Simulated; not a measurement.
# CO on a Rb(110) slab cut from the Im-3m phase: a line through an energy map

How does the energy of CO on a Rb(110) slab cut from the Im-3m phase (2 atoms of substrate and one adsorbate in a 1 × 1 cell) vary with tilt of the C3-O4 axis from the surface normal, at azimuth of the C3-O4 axis from the first surface vector = 0°?

Program: an electronic-structure code. Level of theory: DFT PBE, scalar-relativistic, plane waves, PAW. These are calculated values, not measurements.

8 further runs of the same task are left out: 8 set aside as unsound or not needed.

## Step 1: The starting structure

It takes space group Cmm2 (No. 35, orthorhombic). Conventional cell: a = 5.671 Å, b = 8.019 Å, c = 22.010 Å, α = 90.00°, β = 90.00°, γ = 90.00°. Around C (site symmetry mm2) lie 1 O at 1.16 Å. O (site symmetry mm2) is surrounded by 1 C at 1.16 Å.

Coordinates:

```cif
data_structure
_symmetry_space_group_name_H-M 'P 1'
_symmetry_Int_Tables_number 1
_cell_length_a 4.9109
_cell_length_b 4.9109
_cell_length_c 22.0097
_cell_angle_alpha 90.000
_cell_angle_beta 90.000
_cell_angle_gamma 109.471
_cell_volume 500.44
loop_
_atom_site_label
_atom_site_type_symbol
_atom_site_fract_x
_atom_site_fract_y
_atom_site_fract_z
_atom_site_occupancy
Rb1 Rb 0.50000 0.50000 0.18174 1
Rb2 Rb 0.00000 0.00000 0.36392 1
C1 C 0.00000 0.00000 0.50067 1
O1 O 0.00000 0.00000 0.55338 1
```

This is the geometry of the first run shown, built on a cell relaxed beforehand with the same method.

## Step 2: Plan of the line

Atoms count from 1 in the order of the input.

CO stands on one site of a rigid substrate at a fixed height and bond length while its axis is turned; the height is held at 3.01 Å.

- tilt of the C3-O4 axis from the surface normal: 7 values from 0 to 90 °
- azimuth of the C3-O4 axis from the first surface vector: 12 values from 0 to 330 °, periodic

Nothing else is relaxed. Points are written as (first, second).

## Step 3: Grid point (0°, 0°)

A dipole layer in the vacuum cancels the field that periodic copies would set up if the slab's two faces differ.

File input.yaml:

```yaml
crystal:
  lattice:
    - [4.9108700589, 0.0, 0.0]
    - [-1.6369566863, 4.6300126936, 0.0]
    - [0.0, 0.0, 22.0097086121]
  atoms:
    - { symbol: Rb, position: [0.5, 0.5, 0.1817379807] }
    - { symbol: Rb, position: [0.0, 0.0, 0.3639170674] }
    - { symbol: C, position: [0.0, 0.0, 0.5006748979] }
    - { symbol: O, position: [0.0, 0.0, 0.5533789123] }
basis:
  ecutwfc: 420
kpoints:
  mp_grid: { grid: [6, 6, 1] }
hamiltonian:
  xc: pbe
scf:
  occupations: { method: gaussian, width: 0.1 }
output:
  forces: true
  eigenvalues: true
efield:
  axis: 3
  dipole_correction: true
  ramp_width: 0.04
```

On the command line:

```bash
$ dft run input.yaml --threads 1 --pin off --max-ram 3072MiB --backend cpu --events-out ev --progress --plain --runs-dir out
```

The program printed, cut to the lines that bear on the results:

```text
Warning: RAYON_NUM_THREADS=1 ignored (pool sized by the plan → 1); use --threads N
[...]
Pseudopotentials: kind: paw
Pseudopotential: Rb, paw, valence charge 9, recommended cutoff 420 eV (normal), Rb.paw
Pseudopotential: C, paw, valence charge 4, recommended cutoff 420 eV (normal), C.paw
Pseudopotential: O, paw, valence charge 6, recommended cutoff 420 eV (normal), O.paw
Functional definition: PBE
[...]
Crystal: 4 atoms, lattice volume = 500.443 Å³
Basis set: ecut = 420 eV, 9825 PW (Γ), exchange–correlation on 72×72×300 points (8 copies of the dense FFT grid, shifted against one another)
Bands: 18, of which v1, the nominal top of the filled ones, is band 14 counted from 1 (13 counted from 0)
Symmetry: 4 space group operations
Space group: Cmm2 (ITA 35), of the structure as read, at distance tolerance 7.9e-5 Å
k-points: 13 of 36
[...]
SCF iter   1: F=—  HF=-7352.016886 eV  |F-HF|=—  |Δ(HF+E_count)|=         —  Δρ=6.98e-3  dr2=2.25e0  ethr=1.77e-3  p=-0.631 e·Å  D=-2.28e-1 V/Å  ΔV_dip=5.02 eV  dr2_dipole=1.46e0  V_vac-E_F(+/−)=7.09/2.07 eV  ⟨swp⟩=8.4  Hψ=1593  notcnv=0
[...]
SCF iter  18: F=-7351.164090 eV  HF=-7351.164090 eV  |F-HF|=4.34e-10  |Δ(HF+E_count)|=   5.22e-9  Δρ=4.86e-7  dr2=1.96e-9  ethr=3.57e-10  p=-0.122 e·Å  D=-4.42e-2 V/Å  ΔV_dip=0.97 eV  dr2_dipole=2.08e-10  V_vac-E_F(+/−)=3.26/2.28 eV  ⟨swp⟩=10.5  Hψ=1367  notcnv=0
WARN: efield: at this solve's end the planar-averaged density reaches 3.19e-5 e/Å³ inside the ramp window [0.8021, 0.9330] (bound 1e-5 e/Å³); the window's nearer edge stands 5.47 Å from this solve's nearest atom along the axis. Its work functions, free energy, forces, stress, dipole, [...]
SCF converged after 18 iterations
Free energy (F): -7351.164090 eV
[...]
E sigma→0 (E₀):  -7351.151191 eV
Entropy (-TS):   -0.025798 eV (-6.449 meV/atom)
Fermi energy:    -0.621340 eV
Dipole field:    D = -0.044213 V/Å  (p = -0.122277 e·Å, saw-weighted, corrected)
Work function:   Φ+ = 3.2559 eV   Φ− = 2.2823 eV
Levels:          The Fermi level and band energies are counted from a zero that moves with the ramp; work functions are not
Vacuum region:   at the solve's end the planar-averaged density reaches 3.19e-5 e/Å³ inside the ramp window [0.8021, 0.9330] (bound 1e-5 e/Å³)
[...]
--- Forces (eV/Å), atoms counted from 1 ---
  atom   1  Rb     0.00000000     0.00000000    -0.00922583
  atom   2  Rb     0.00000000    -0.00000000    -0.19043746
  atom   3  C      0.00000000    -0.00000000     1.78075810
  atom   4  O     -0.00000000     0.00000000    -1.58099769
[...]
--- Band table (eV; the first three rows and the last of 13) ---
  k-point 0: bands = ["-29.7504", "-29.5158", "-26.3190", "-13.8513", "-13.7993", "-13.7881", "-13.6304", "-13.5946", "-13.5889", "-11.6080", "-9.0386", "-9.0323", "-7.1220", "-2.2242", "-1.1298", "0.0308", "0.0880", "0.3233"]
[...]
```

Wall time 18 s (1 thread of Intel Xeon Platinum 8488C (Sapphire Rapids), shared host); peak memory 0.59 GiB.

From the log: work function 3.26 eV (top face), 2.28 eV (bottom face); dipole along +c -0.122 e·Å per cell.

## Step 4: The run at (15°, 0°)

Changes to input.yaml since step 3:

```diff
@@ -9,3 +9,3 @@
     - { symbol: C, position: [0.0, 0.0, 0.5006748979] }
-    - { symbol: O, position: [0.0, 0.0, 0.5533789123] }
+    - { symbol: O, position: [0.061135825, 0.0, 0.5515830666] }
 basis:
```

On the command line:

```bash
$ dft run input.yaml --threads 1 --pin off --max-ram 3072MiB --backend cpu --events-out ev --progress --plain --runs-dir out
```

The program printed, cut to the lines that bear on the results:

```text
Warning: RAYON_NUM_THREADS=1 ignored (pool sized by the plan → 1); use --threads N
[...]
[... 5 set-up lines as earlier in the session ...]
[...]
Crystal: 4 atoms, lattice volume = 500.443 Å³
Basis set: ecut = 420 eV, 9825 PW (Γ), exchange–correlation on 72×72×300 points (8 copies of the dense FFT grid, shifted against one another)
Bands: 18, of which v1, the nominal top of the filled ones, is band 14 counted from 1 (13 counted from 0)
Symmetry: 1 space group operations
Space group: P1 (ITA 1), of the structure as read, at distance tolerance 7.9e-5 Å
k-points: 20 of 36 (time reversal used)
[...]
WARN: efield: at this solve's end the planar-averaged density reaches 3.25e-5 e/Å³ inside the ramp window [0.8012, 0.9321] (bound 1e-5 e/Å³); the window's nearer edge stands 5.49 Å from this solve's nearest atom along the axis. Its work functions, free energy, forces, stress, dipole, [...]
SCF converged after 15 iterations
Free energy (F): -7351.156508 eV
[...]
E sigma→0 (E₀):  -7351.143871 eV
Entropy (-TS):   -0.025273 eV (-6.318 meV/atom)
Fermi energy:    -0.604011 eV
Dipole field:    D = -0.042051 V/Å  (p = -0.116298 e·Å, saw-weighted, corrected)
Work function:   Φ+ = 3.2081 eV   Φ− = 2.2823 eV
Levels:          The Fermi level and band energies are counted from a zero that moves with the ramp; work functions are not
Vacuum region:   at the solve's end the planar-averaged density reaches 3.25e-5 e/Å³ inside the ramp window [0.8012, 0.9321] (bound 1e-5 e/Å³)
[...]
--- Forces (eV/Å), atoms counted from 1 ---
  atom   1  Rb    -0.00025886     0.00018436    -0.00806564
  atom   2  Rb    -0.01642345    -0.00021460    -0.20065180
  atom   3  C      0.46825474    -0.00136529     1.71133597
  atom   4  O     -0.45156464     0.00139523    -1.50255720
[...]
--- Band table (eV; the first three rows and the last of 20) ---
  k-point 0: bands = ["-29.7329", "-29.5089", "-26.3309", "-13.8340", "-13.7816", "-13.7706", "-13.6265", "-13.5867", "-13.5804", "-11.6194", "-9.0536", "-9.0432", "-7.1183", "-2.2094", "-1.1200", "-0.0131", "0.0584", "0.3385"]
[...]
```

It took 22 s on 1 thread of Intel Xeon Platinum 8488C (Sapphire Rapids), shared host; peak memory 0.62 GiB.

Read from this run: work function 3.21 eV (top face), 2.28 eV (bottom face); dipole along +c -0.116 e·Å per cell.

## Step 5: A run with other settings

Changes to input.yaml since step 4:

```diff
@@ -16,4 +16,6 @@
   xc: pbe
+  hubbard: { sites: [{ species: Rb, l: p, u_eff: 40.0 }] }
 scf:
   occupations: { method: gaussian, width: 0.1 }
+  max_iter: 75
 output:
```

On the command line:

```bash
$ dft run input.yaml --threads 1 --pin off --max-ram 3072MiB --backend cpu --events-out ev --progress --plain --runs-dir out
```

The program printed, cut to the lines that bear on the results:

```text
Warning: RAYON_NUM_THREADS=1 ignored (pool sized by the plan → 1); use --threads N
Rb: projections on atomic orbitals take those of the free atom [Ar 3d10] 4s2 4p6 5s1, of charge +0.00 (hamiltonian.pseudopotentials.projection_atoms); the dataset's partial waves leave at most 2.5e-6 of an orbital's norm unspanned inside its sphere
Rb: the file doesn't list 5p, so it is added from the neutral free atom; the dataset's partial waves leave at most 1.2e-5 of an orbital's norm unspanned inside its sphere
C: projections on atomic orbitals take those of the free atom [He] 2s2 2p2, of charge +0.00 (hamiltonian.pseudopotentials.projection_atoms); the dataset's partial waves leave at most 3.7e-9 of an orbital's norm unspanned inside its sphere
O: projections on atomic orbitals take those of the free atom [He] 2s2 2p4, of charge +0.00 (hamiltonian.pseudopotentials.projection_atoms); the dataset's partial waves leave at most 1.9e-8 of an orbital's norm unspanned inside its sphere
[...]
[... 1 set-up line as earlier in the session ...]
[...]
WARN: efield: at this solve's end the planar-averaged density reaches 3.33e-4 e/Å³ inside the ramp window [0.8012, 0.9321] (bound 1e-5 e/Å³); the window's nearer edge stands 5.49 Å from this solve's nearest atom along the axis. Its work functions, free energy, forces, stress, dipole, [...]
SCF converged after 15 iterations
Free energy (F): -7344.921872 eV
[...]
E sigma→0 (E₀):  -7344.913247 eV
Entropy (-TS):   -0.017249 eV (-4.312 meV/atom)
Fermi energy:    0.140655 eV
Dipole field:    D = -0.063370 V/Å  (p = -0.175258 e·Å, saw-weighted, corrected)
Work function:   Φ+ = 3.2043 eV (in doubt: plateau slope 1.5e-2 eV/Å)   Φ− = 1.8073 eV (in doubt: plateau slope 5.3e-2 eV/Å)
Levels:          The Fermi level and band energies are counted from a zero that moves with the ramp; work functions are not
Vacuum region:   at the solve's end the planar-averaged density reaches 3.33e-4 e/Å³ inside the ramp window [0.8012, 0.9321] (bound 1e-5 e/Å³)
[...]
--- Forces (eV/Å), atoms counted from 1 ---
  atom   1  Rb     0.00160895     0.01387936    -0.73611045
  atom   2  Rb    -0.01623191    -0.00564468     0.68075351
  atom   3  C      0.33114610    -0.01385281     1.02383769
  atom   4  O     -0.31653153     0.00562090    -0.96475632
[...]
--- Band table (eV; the first three rows and the last of 20) ---
  k-point 0: bands = ["-30.2882", "-29.9718", "-25.4087", "-14.5628", "-14.4486", "-14.3654", "-14.2582", "-14.1343", "-14.0671", "-10.8252", "-8.2972", "-8.2930", "-5.8741", "-2.1207", "-1.2408", "0.7111", "0.7856", "1.2482"]
[...]
Occupation matrices written to <dir>
```

It took 23 s on 1 thread of Intel Xeon Platinum 8488C (Sapphire Rapids), shared host; peak memory 0.71 GiB.

## Step 6: Can this result be trusted?

This run ends as converged, with warnings (filled band counts differ across k points, vacuum density over bound). Its log warns: «efield: at this solve's end the planar-averaged density reaches 3.33e-4 e/Å³ inside the ramp window [0.8012, 0.9321] (bound 1e-5 e/Å³) ...»

Look at the input: hamiltonian.hubbard.sites is [{species: Rb, l: p, u_eff: 40.0}]. A U of this value distorts the shell's occupations and the levels near the Fermi energy.

The way back: delete hamiltonian.hubbard.sites.

| run | ending | energy change | gap (eV) | force (eV/Å) | cycles | time |
| --- | --- | --- | --- | --- | --- | --- |
| step 4 | converged | 0 | 0.00 | 1.77 | 15 | 22 s |
| altered | converged | +1.56 eV/atom (U changed: no physical gain or loss) | 0.00 | 1.08 | 15 | 23 s |

Changing the Hubbard U moves the energy by +1.56 eV/atom, and the largest force goes from 1.77 to 1.08 eV/Å. The U term adds an energy of its own, so the shift says nothing about which run is better.

[end of part 1 of 2]
